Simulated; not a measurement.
# ZrO2: the cost of one run

Program: an electronic-structure code. Level of theory: DFT PBE, scalar-relativistic, plane waves, PAW. These are calculated values, not measurements.

## Step 1: The starting structure

It takes space group I4_1/amd (No. 141, tetragonal). The conventional cell has a = 4.015 Å, b = 4.015 Å, c = 10.692 Å, α = 90.00°, β = 90.00°, γ = 90.00°. Zr (site symmetry -4m2) is surrounded by 6 O at 2.07 to 2.16 Å. O (site symmetry 2mm) is surrounded by 3 Zr at 2.07 to 2.16 Å.

As a file:

```cif
data_structure
_symmetry_space_group_name_H-M 'I4_1/amd:1'
_symmetry_Int_Tables_number 141
_cell_length_a 4.0152
_cell_length_b 4.0152
_cell_length_c 10.6918
_cell_angle_alpha 90.000
_cell_angle_beta 90.000
_cell_angle_gamma 90.000
_cell_volume 172.37
loop_
_atom_site_label
_atom_site_type_symbol
_atom_site_symmetry_multiplicity
_atom_site_Wyckoff_symbol
_atom_site_fract_x
_atom_site_fract_y
_atom_site_fract_z
_atom_site_occupancy
Zr1 Zr 4 a 0.00000 0.00000 0.00000 1
O1 O 8 e 0.50000 0.50000 0.29839 1
```

The runs take a perfect supercell of 48 atoms; the defect goes to fractional position (0.202, 0.202, 0.399).

## Step 2: The perfect supercell

The input, input.yaml:

```yaml
crystal:
  lattice:
    - [6.022807, -2.007602, -5.345887]
    - [-2.007602, 6.022807, -5.345887]
    - [8.030411, 8.030411, -2.0e-06]
  atoms:
    - { symbol: Zr, position: [0.0, 0.0, 0.0] }
    - { symbol: Zr, position: [0.5, 0.5, 0.0] }
    - { symbol: Zr, position: [0.75, 0.25, 0.25] }
    - { symbol: Zr, position: [0.25, 0.75, 0.25] }
    - { symbol: Zr, position: [0.5, 0.5, 0.5] }
    - { symbol: Zr, position: [0.0, 0.0, 0.5] }
    - { symbol: Zr, position: [0.25, 0.75, 0.75] }
    - { symbol: Zr, position: [0.75, 0.25, 0.75] }
    - { symbol: Zr, position: [0.625, 0.875, 0.25] }
    - { symbol: Zr, position: [0.125, 0.375, 0.25] }
    - { symbol: Zr, position: [0.375, 0.125, 0.5] }
    - { symbol: Zr, position: [0.875, 0.625, 0.5] }
    - { symbol: Zr, position: [0.125, 0.375, 0.75] }
    - { symbol: Zr, position: [0.625, 0.875, 0.75] }
    - { symbol: Zr, position: [0.875, 0.625, 0.0] }
    - { symbol: Zr, position: [0.375, 0.125, 0.0] }
    - { symbol: O, position: [0.201608, 0.201608, 0.399196] }
    - { symbol: O, position: [0.701608, 0.701608, 0.399196] }
    - { symbol: O, position: [0.951608, 0.451608, 0.649196] }
    - { symbol: O, position: [0.451608, 0.951608, 0.649196] }
    - { symbol: O, position: [0.701608, 0.701608, 0.899196] }
    - { symbol: O, position: [0.201608, 0.201608, 0.899196] }
    - { symbol: O, position: [0.451608, 0.951608, 0.149196] }
    - { symbol: O, position: [0.951608, 0.451608, 0.149196] }
    - { symbol: O, position: [0.798392, 0.798392, 0.100804] }
    - { symbol: O, position: [0.298392, 0.298392, 0.100804] }
    - { symbol: O, position: [0.548392, 0.048392, 0.350804] }
    - { symbol: O, position: [0.048392, 0.548392, 0.350804] }
    - { symbol: O, position: [0.298392, 0.298392, 0.600804] }
    - { symbol: O, position: [0.798392, 0.798392, 0.600804] }
    - { symbol: O, position: [0.048392, 0.548392, 0.850804] }
    - { symbol: O, position: [0.548392, 0.048392, 0.850804] }
    - { symbol: O, position: [0.423392, 0.673392, 0.350804] }
    - { symbol: O, position: [0.923392, 0.173392, 0.350804] }
    - { symbol: O, position: [0.173392, 0.923392, 0.600804] }
    - { symbol: O, position: [0.673392, 0.423392, 0.600804] }
    - { symbol: O, position: [0.923392, 0.173392, 0.850804] }
    - { symbol: O, position: [0.423392, 0.673392, 0.850804] }
    - { symbol: O, position: [0.673392, 0.423392, 0.100804] }
    - { symbol: O, position: [0.173392, 0.923392, 0.100804] }
    - { symbol: O, position: [0.826608, 0.076608, 0.149196] }
    - { symbol: O, position: [0.326608, 0.576608, 0.149196] }
    - { symbol: O, position: [0.576608, 0.326608, 0.399196] }
    - { symbol: O, position: [0.076608, 0.826608, 0.399196] }
    - { symbol: O, position: [0.326608, 0.576608, 0.649196] }
    - { symbol: O, position: [0.826608, 0.076608, 0.649196] }
    - { symbol: O, position: [0.076608, 0.826608, 0.899196] }
    - { symbol: O, position: [0.576608, 0.326608, 0.899196] }
basis:
  ecutwfc: 420
  fft_grid_basis: typed
kpoints:
  mp_grid: { grid: [2, 2, 1] }
hamiltonian:
  xc: pbe
  pseudopotentials: { kind: paw }
scf:
  occupations: { method: gaussian, width: 0.05 }
output:
  forces: true
  stress: false
  eigenvalues: true
  bader: false
  write_density: true
  volumetric_format: npy
```

Command:

```console
dft run input.yaml --threads 4 --pin off --max-ram 10240MiB --backend cpu --events-out ev --progress --plain --runs-dir out
```

Q: Estimate wall time and peak memory on 4 threads of Arm Neoverse N1, shared host.

About 15 s, with a peak of 2.4 GiB.
